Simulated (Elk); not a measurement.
# Ti4Ag in Elk: band structure with LDA

Aim: the band structure of Ti4Ag with LDA.

Program: Elk 11.2.3 (patched build). These are calculated values, not measurements. Logs are shortened: lines on timing, memory, paths and dates and some standing lists are left out, and cuts for length are marked.

## 1. The cell of the first run

The cell holds a slab with vacuum, 5 atoms: a = 2.945 Å, b = 2.945 Å, c = 22.768 Å, α = 90.00°, β = 90.00°, γ = 90.00°.

## 2. Band structure, LDA (the (0 0 1) slab of Ti2Ag, cut from the database cell, not relaxed)

Input file elk.in:

```
tasks
  0
  21

xctype
  3

rgkmax
  8.0

gmaxvr
  18

lmaxapw
  9

lmaxo
  8

nrmtscf
  1.5

nempty
  8

epspot
  1e-06

epsengy
  1e-05

maxscl
  120

stype
  3

swidth
  0.001837466

tforce
  .true.

plot1d
  8 80
  0.0 0.0 0.0
  0.0 0.5 0.0
  0.5 0.5 0.0
  0.0 0.0 0.0
  0.0 0.0 0.5
  0.0 0.5 0.5
  0.5 0.5 0.5
  0.0 0.0 0.5

sppath
  './'

avec
  5.56586372073 0.00000000000 0.00000000000
  0.00000000000 5.56586372073 0.00000000000
  0.00000000000 0.00000000000 43.02540062592

atoms
  2
  'Ti.in'
  4
  0.5000000000 0.5000000000 0.3294088080   0.000 0.000 0.000
  0.0000000000 0.0000000000 0.4109310593   0.000 0.000 0.000
  0.0000000000 0.0000000000 0.5890689407   0.000 0.000 0.000
  0.5000000000 0.5000000000 0.6705911920   0.000 0.000 0.000
  'Ag.in'
  1
  0.5000000000 0.5000000000 0.5000000000   0.000 0.000 0.000

ngridk
  6 6 1
```

Input file Ti.in:

```
 'Ti'                                       : spsymb
 'titanium'                                 : spname
  -22.0000                                  : spzn
   87256.20317                              : spmass
  0.426401E-06    2.4000    49.1981    500    : rminsp, rmt, rmaxsp, nrmt
   9                                        : nstsp
   1   0   1   2.00000  T                   : nsp, lsp, ksp, occsp, spcore
   2   0   1   2.00000  T
   2   1   1   2.00000  T
   2   1   2   4.00000  T
   3   0   1   2.00000  F
   3   1   1   2.00000  F
   3   1   2   4.00000  F
   3   2   2   2.00000  F
   4   0   1   2.00000  F
   1                                        : apword
    0.1500   0  F                           : apwe0, apwdm, apwve
   0                                        : nlx
   5                                        : nlorb
   0   2                                    : lorbl, lorbord
    0.1500   0  F                           : lorbe0, lorbdm, lorbve
    0.1500   1  F
   1   2                                    : lorbl, lorbord
    0.1500   0  F                           : lorbe0, lorbdm, lorbve
    0.1500   1  F
   2   2                                    : lorbl, lorbord
    0.1500   0  F                           : lorbe0, lorbdm, lorbve
    0.1500   1  F
   0   2                                    : lorbl, lorbord
    0.1500   0  F                           : lorbe0, lorbdm, lorbve
   -2.2872   0  T
   1   2                                    : lorbl, lorbord
    0.1500   0  F                           : lorbe0, lorbdm, lorbve
   -1.4164   0  T
```

Input file Ag.in:

```
 'Ag'                                       : spsymb
 'silver'                                   : spname
  -47.0000                                  : spzn
   196631.6998                              : spmass
  0.291730E-06    2.6000    45.2731    600    : rminsp, rmt, rmaxsp, nrmt
  15                                        : nstsp
   1   0   1   2.00000  T                   : nsp, lsp, ksp, occsp, spcore
   2   0   1   2.00000  T
   2   1   1   2.00000  T
   2   1   2   4.00000  T
   3   0   1   2.00000  T
   3   1   1   2.00000  T
   3   1   2   4.00000  T
   3   2   2   4.00000  T
   3   2   3   6.00000  T
   4   0   1   2.00000  F
   4   1   1   2.00000  F
   4   1   2   4.00000  F
   4   2   2   4.00000  F
   4   2   3   6.00000  F
   5   0   1   1.00000  F
   1                                        : apword
    0.1500   0  F                           : apwe0, apwdm, apwve
   0                                        : nlx
   6                                        : nlorb
   0   2                                    : lorbl, lorbord
    0.1500   0  F                           : lorbe0, lorbdm, lorbve
    0.1500   1  F
   1   2                                    : lorbl, lorbord
    0.1500   0  F                           : lorbe0, lorbdm, lorbve
    0.1500   1  F
   2   2                                    : lorbl, lorbord
    0.1500   0  F                           : lorbe0, lorbdm, lorbve
    0.1500   1  F
   0   2                                    : lorbl, lorbord
    0.1500   0  F                           : lorbe0, lorbdm, lorbve
   -3.4920   0  T
   1   2                                    : lorbl, lorbord
    0.1500   0  F                           : lorbe0, lorbdm, lorbve
   -2.0961   0  T
   2   2                                    : lorbl, lorbord
    0.1500   0  F                           : lorbe0, lorbdm, lorbve
   -0.2735   0  T
```

Potentials or basis: APW+lo.

On the command line:

```
$ OMP_NUM_THREADS=8 elk
```

INFO.OUT:

```text
┌─────────────────────────┐
│ Elk code version 11.2.3 │
└─────────────────────────┘

All units are atomic (Hartree, Bohr, etc.)

┌─────────────────────────────────────────────────┐
│ Ground-state run starting from atomic densities │
└─────────────────────────────────────────────────┘

Lattice vectors :
   5.565863721       0.000000000       0.000000000
   0.000000000       5.565863721       0.000000000
   0.000000000       0.000000000       43.02540063

Reciprocal lattice vectors :
   1.128878755       0.000000000       0.000000000
   0.000000000       1.128878755       0.000000000
   0.000000000       0.000000000      0.1460343243

Unit cell volume      :    1332.876957
Brillouin zone volume :   0.1861013593

Muffin-tin inner radius fraction :   0.1000000000E-01

Nuclei treated as point charges

Species : 1 (Ti)
 parameters loaded from : Ti.in
 name : titanium
 nuclear charge    :   -22.00000000
 electronic charge :    22.00000000
 atomic mass :    87256.20317
 muffin-tin radius :    2.400000000
 number of radial points in muffin-tin :    749
 inner part over the whole radius :   0.9996288053E-02
 number on inner part of muffin-tin    :    533
 approximate nuclear radius :   0.6805665174E-04
 number of mesh points to nuclear radius :    258
 atomic positions (lattice), magnetic fields (Cartesian) :
  1 :   0.00000000  0.00000000 -0.17059119    0.00000000  0.00000000  0.00000000
  2 :   0.50000000  0.50000000 -0.08906894    0.00000000  0.00000000  0.00000000
  3 :   0.50000000  0.50000000  0.08906894    0.00000000  0.00000000  0.00000000
  4 :   0.00000000  0.00000000  0.17059119    0.00000000  0.00000000  0.00000000

Species : 2 (Ag)
 parameters loaded from : Ag.in
 name : silver
 nuclear charge    :   -47.00000000
 electronic charge :    47.00000000
 atomic mass :    196631.6998
 muffin-tin radius :    2.600000000
 number of radial points in muffin-tin :    897
 inner part over the whole radius :   0.9903506966E-02
 number on inner part of muffin-tin    :    645
 approximate nuclear radius :   0.8648227117E-04
 number of mesh points to nuclear radius :    334
 atomic positions (lattice), magnetic fields (Cartesian) :
  1 :   0.00000000  0.00000000  0.00000000    0.00000000  0.00000000  0.00000000

Total number of atoms per unit cell :    5
Total muffin-tin volume :    305.2455198
 ratio of muffin-tin to unit cell volume :   0.2290125268

Spin treatment :
 spin-unpolarised

Number of Bravais lattice symmetries :   16
Number of crystal symmetries         :   16
Crystal has inversion symmetry
Real symmetric eigensolver will be used

k-point grid :      6     6     1
k-point offset :    0.000000000       0.000000000       0.000000000
k-point set is reduced with full crystal symmetry group
Total number of k-points :       10

Muffin-tin radius times maximum |G+k| :    8.000000000
 using average radius
Maximum |G+k| for APW functions       :    3.278688525
Maximum (1/2)|G+k|²                   :    5.374899221
Maximum |G| for potential and density :    18.00000000
Constant for pseudocharge density :   12
 order of it for each species :   19  19
 order of it for pair densities of each species (exact exchange by exxq0 0: 21) :   12  14
Radial integration step length :    1

G-vector grid sizes :     32    32   250
Number of G-vectors :   131215

Maximum angular momentum used for
 APW functions            :    9
 outer part of muffin-tin :    8
 inner part of muffin-tin :    2

Total nuclear charge    :   -135.0000000
Total core charge       :    68.00000000
Total valence charge    :    67.00000000
Total excess charge     :    0.000000000
Total electronic charge :    135.0000000

Effective Wigner radius, rₛ :    1.330829934

Number of empty states         :     40
Total number of valence states :     74
Total number of core states    :     68

Third-order local-orbitals added for an l without core states : T
Total number of local-orbitals :     90

Exchange-correlation functional :      3     0     0
 Perdew-Wang/Ceperley-Alder, Phys. Rev. B 45, 13244 (1992)
 gradient requirement :    0
 local density approximation (LDA)

Smearing type :    3
[... 16 lines left out ...]

Energies :
 Fermi                       :    -0.68919797010721E-01
 sum of occupied eigenvalues :     -5210.0139577924
 electron kinetic            :      8975.6269408396
 core electron kinetic       :      8519.5869698445
 Coulomb                     :     -17394.940717377
 Coulomb potential           :     -13752.085161669
 nuclear-nuclear             :      3931.1270137506
 electron-nuclear            :     -28914.871187257
 Madelung                    :     -10518.898136542
 xc potential                :     -433.55573696267
 exchange                    :     -293.25522854252
 correlation                 :     -11.659679164114
 electron entropic           :    -0.12794588771958E-02
 total energy                :     -8724.2299637029
[... 9 lines left out ...]
Charges :
 core                        :    68.00000000
 valence                     :    67.00000000
 interstitial                :    7.827964776
 muffin-tins (core leakage)
  species : 1 (Ti)
   atom 1                    :    20.06844445     ( -0.7573247096E-06)
   atom 2                    :    21.02113775     ( -0.7573208940E-06)
   atom 3                    :    21.02113775     ( -0.7573208940E-06)
   atom 4                    :    20.06844445     ( -0.7573247096E-06)
  species : 2 (Ag)
   atom 1                    :    44.99287083     ( -0.1153456694E-05)
 total in muffin-tins        :    127.1720352
 total calculated charge     :    135.0000652
 total charge                :    135.0000000
 error                       :   0.6524876565E-04

┌─────────────────┐
│ Loop number : 2 │
└─────────────────┘

Energies :
 Fermi                       :    -0.63956788528491E-01
 sum of occupied eigenvalues :     -5209.7092762448
 electron kinetic            :      8977.4109140139
 core electron kinetic       :      8519.9767283023
 Coulomb                     :     -17395.912051580
 Coulomb potential           :     -13758.390452578
 nuclear-nuclear             :      3931.1270137506
 electron-nuclear            :     -28910.513933760
 Madelung                    :     -10516.716825291
 xc potential                :     -428.72973768069
 exchange                    :     -293.29624888739
 correlation                 :     -11.660354485187
 electron entropic           :    -0.14899177923316E-02
 total energy                :     -8723.4592308566
[... 9 lines left out ...]
Charges :
 core                        :    68.00000000
 valence                     :    67.00000000
 interstitial                :    7.815689472
 muffin-tins (core leakage)
  species : 1 (Ti)
   atom 1                    :    20.14195835     ( -0.7573248855E-06)
   atom 2                    :    20.90778417     ( -0.7573205210E-06)
   atom 3                    :    20.90778417     ( -0.7573205210E-06)
   atom 4                    :    20.14195835     ( -0.7573248855E-06)
  species : 2 (Ag)
   atom 1                    :    45.08482549     ( -0.1153463579E-05)
 total in muffin-tins        :    127.1843105
 total calculated charge     :    135.0000633
 total charge                :    135.0000000
 error                       :   0.6332403640E-04

RMS change in Kohn-Sham potential (target) :   0.3633271537     (  0.1000000000E-05)
Absolute change in total energy (target)   :   0.7707328463     (  0.1000000000E-04)

[... 22 loops left out; their totals and residuals stand in TOTENERGY.OUT and RMSDVS.OUT ...]

┌──────────────────┐
│ Loop number : 25 │
└──────────────────┘

Energies :
 Fermi                       :     0.42567032516134E-01
 sum of occupied eigenvalues :     -5201.2793043881
 electron kinetic            :      8994.5434641936
 core electron kinetic       :      8520.2448320038
 Coulomb                     :     -17409.206589075
 Coulomb potential           :     -13790.907151703
 nuclear-nuclear             :      3931.1270137506
 electron-nuclear            :     -28904.682574406
 Madelung                    :     -10513.753013224
 xc potential                :     -404.91561687855
 exchange                    :     -294.05911415592
 correlation                 :     -11.674140630321
 electron entropic           :    -0.21563696433943E-02
 total energy                :     -8720.3985360374
[... 9 lines left out ...]
Charges :
 core                        :    68.00000000
 valence                     :    67.00000000
 interstitial                :    7.576857329
 muffin-tins (core leakage)
  species : 1 (Ti)
   atom 1                    :    20.31128977     ( -0.7573412422E-06)
   atom 2                    :    20.34291648     ( -0.7573409295E-06)
   atom 3                    :    20.34291648     ( -0.7573409295E-06)
   atom 4                    :    20.31128977     ( -0.7573412422E-06)
  species : 2 (Ag)
   atom 1                    :    46.11473016     ( -0.1153544428E-05)
 total in muffin-tins        :    127.4231427
 total calculated charge     :    135.0000718
 total charge                :    135.0000000
 error                       :   0.7183277975E-04

RMS change in Kohn-Sham potential (target) :   0.9369654578E-07 (  0.1000000000E-05)
Absolute change in total energy (target)   :   0.6601112545E-05 (  0.1000000000E-04)

Convergence targets achieved

┌──────────────────┐
│ Loop number : 26 │
└──────────────────┘

Energies :
 Fermi                       :     0.42566971563066E-01
 sum of occupied eigenvalues :     -5201.2793118329
 electron kinetic            :      8994.5434559457
 core electron kinetic       :      8520.2448289796
 Coulomb                     :     -17409.206588539
 Coulomb potential           :     -13790.907140390
 nuclear-nuclear             :      3931.1270137506
 electron-nuclear            :     -28904.682584676
 Madelung                    :     -10513.753018344
 xc potential                :     -404.91562738900
 exchange                    :     -294.05911420475
 correlation                 :     -11.674140634797
 electron entropic           :    -0.21563694697767E-02
 total energy                :     -8720.3985438020
[... 9 lines left out ...]
Charges :
 core                        :    68.00000000
 valence                     :    67.00000000
 interstitial                :    7.576857160
 muffin-tins (core leakage)
  species : 1 (Ti)
   atom 1                    :    20.31128981     ( -0.7573408336E-06)
   atom 2                    :    20.34291652     ( -0.7573415939E-06)
   atom 3                    :    20.34291652     ( -0.7573415939E-06)
   atom 4                    :    20.31128981     ( -0.7573408336E-06)
  species : 2 (Ag)
   atom 1                    :    46.11473017     ( -0.1153543110E-05)
 total in muffin-tins        :    127.4231428
 total calculated charge     :    135.0000718
 total charge                :    135.0000000
 error                       :   0.7183277975E-04

┌──────────────────────────────┐
│ Self-consistent loop stopped │
└──────────────────────────────┘

Wrote STATE.OUT

Forces :
 species :    1 (Ti)
  atom :    1
   Hellmann-Feynman          :     0.00000000    0.00000000   -0.05642615
   IBS                       :    -0.00000000   -0.00000000    0.07064165
   total force               :     0.00000000    0.00000000    0.01421551
   total magnitude           :     0.01421551
  atom :    2
   Hellmann-Feynman          :     0.00000000    0.00000000    0.06226750
   IBS                       :     0.00000000    0.00000000   -0.06938868
   total force               :     0.00000000    0.00000000   -0.00712118
   total magnitude           :     0.00712118
  atom :    3
   Hellmann-Feynman          :     0.00000000    0.00000000   -0.06226750
   IBS                       :    -0.00000000    0.00000000    0.06938868
   total force               :     0.00000000    0.00000000    0.00712118
   total magnitude           :     0.00712118
  atom :    4
   Hellmann-Feynman          :     0.00000000    0.00000000    0.05642615
   IBS                       :    -0.00000000   -0.00000000   -0.07064165
   total force               :     0.00000000    0.00000000   -0.01421551
   total magnitude           :     0.01421551
 species :    2 (Ag)
  atom :    1
   Hellmann-Feynman          :     0.00000000    0.00000000    0.00000000
   IBS                       :     0.00000000    0.00000000    0.00000000
   total force               :     0.00000000    0.00000000    0.00000000
   total magnitude           :     0.00000000
```

Run time: 43 s. Hardware: 8 threads of Arm Neoverse V2, shared host; peak memory 0.8 GiB.

What came out:

```yaml
Free_energy: -237294.1330 eV
Largest_force: 0.731 eV/Å
Band_gap_along_the_path: none (metal or under the smearing width)
Density_of_states_at_the_Fermi_level: 7.57 states/eV per cell
```

```
Ti   0.000  0.000  0.731
Ti   0.000  0.000 -0.366
Ag   0.000  0.000  0.000
Ti   0.000  0.000  0.366
Ti   0.000  0.000 -0.731
```

Levels at the corners of the path, in eV from the Fermi level:
| point | band 30 | band 31 | band 32 | band 33 | band 34 | band 35 | band 36 | band 37 |
| --- | --- | --- | --- | --- | --- | --- | --- | --- |
| Γ | -1.51 | -1.44 | -1.21 | -0.12 | 0.14 | 0.24 | 0.32 | 1.03 |
| X | -1.09 | -0.73 | -0.44 | 0.11 | 0.41 | 0.44 | 0.48 | 0.56 |
| M | -1.29 | -1.29 | -0.94 | -0.94 | 0.49 | 0.49 | 1.85 | 1.85 |
| Γ | -1.51 | -1.44 | -1.21 | -0.12 | 0.14 | 0.24 | 0.32 | 1.03 |
| Z | -1.51 | -1.44 | -1.21 | -0.12 | 0.14 | 0.24 | 0.32 | 1.03 |
| R | -1.09 | -0.73 | -0.44 | 0.11 | 0.41 | 0.44 | 0.48 | 0.56 |
| A | -1.29 | -1.29 | -0.94 | -0.94 | 0.49 | 0.49 | 1.85 | 1.85 |
| Z | -1.51 | -1.44 | -1.21 | -0.12 | 0.14 | 0.24 | 0.32 | 1.03 |

Caveat: with lmaxo under 10 this program's forces and energies of distorted or low-symmetry cells aren't converged.
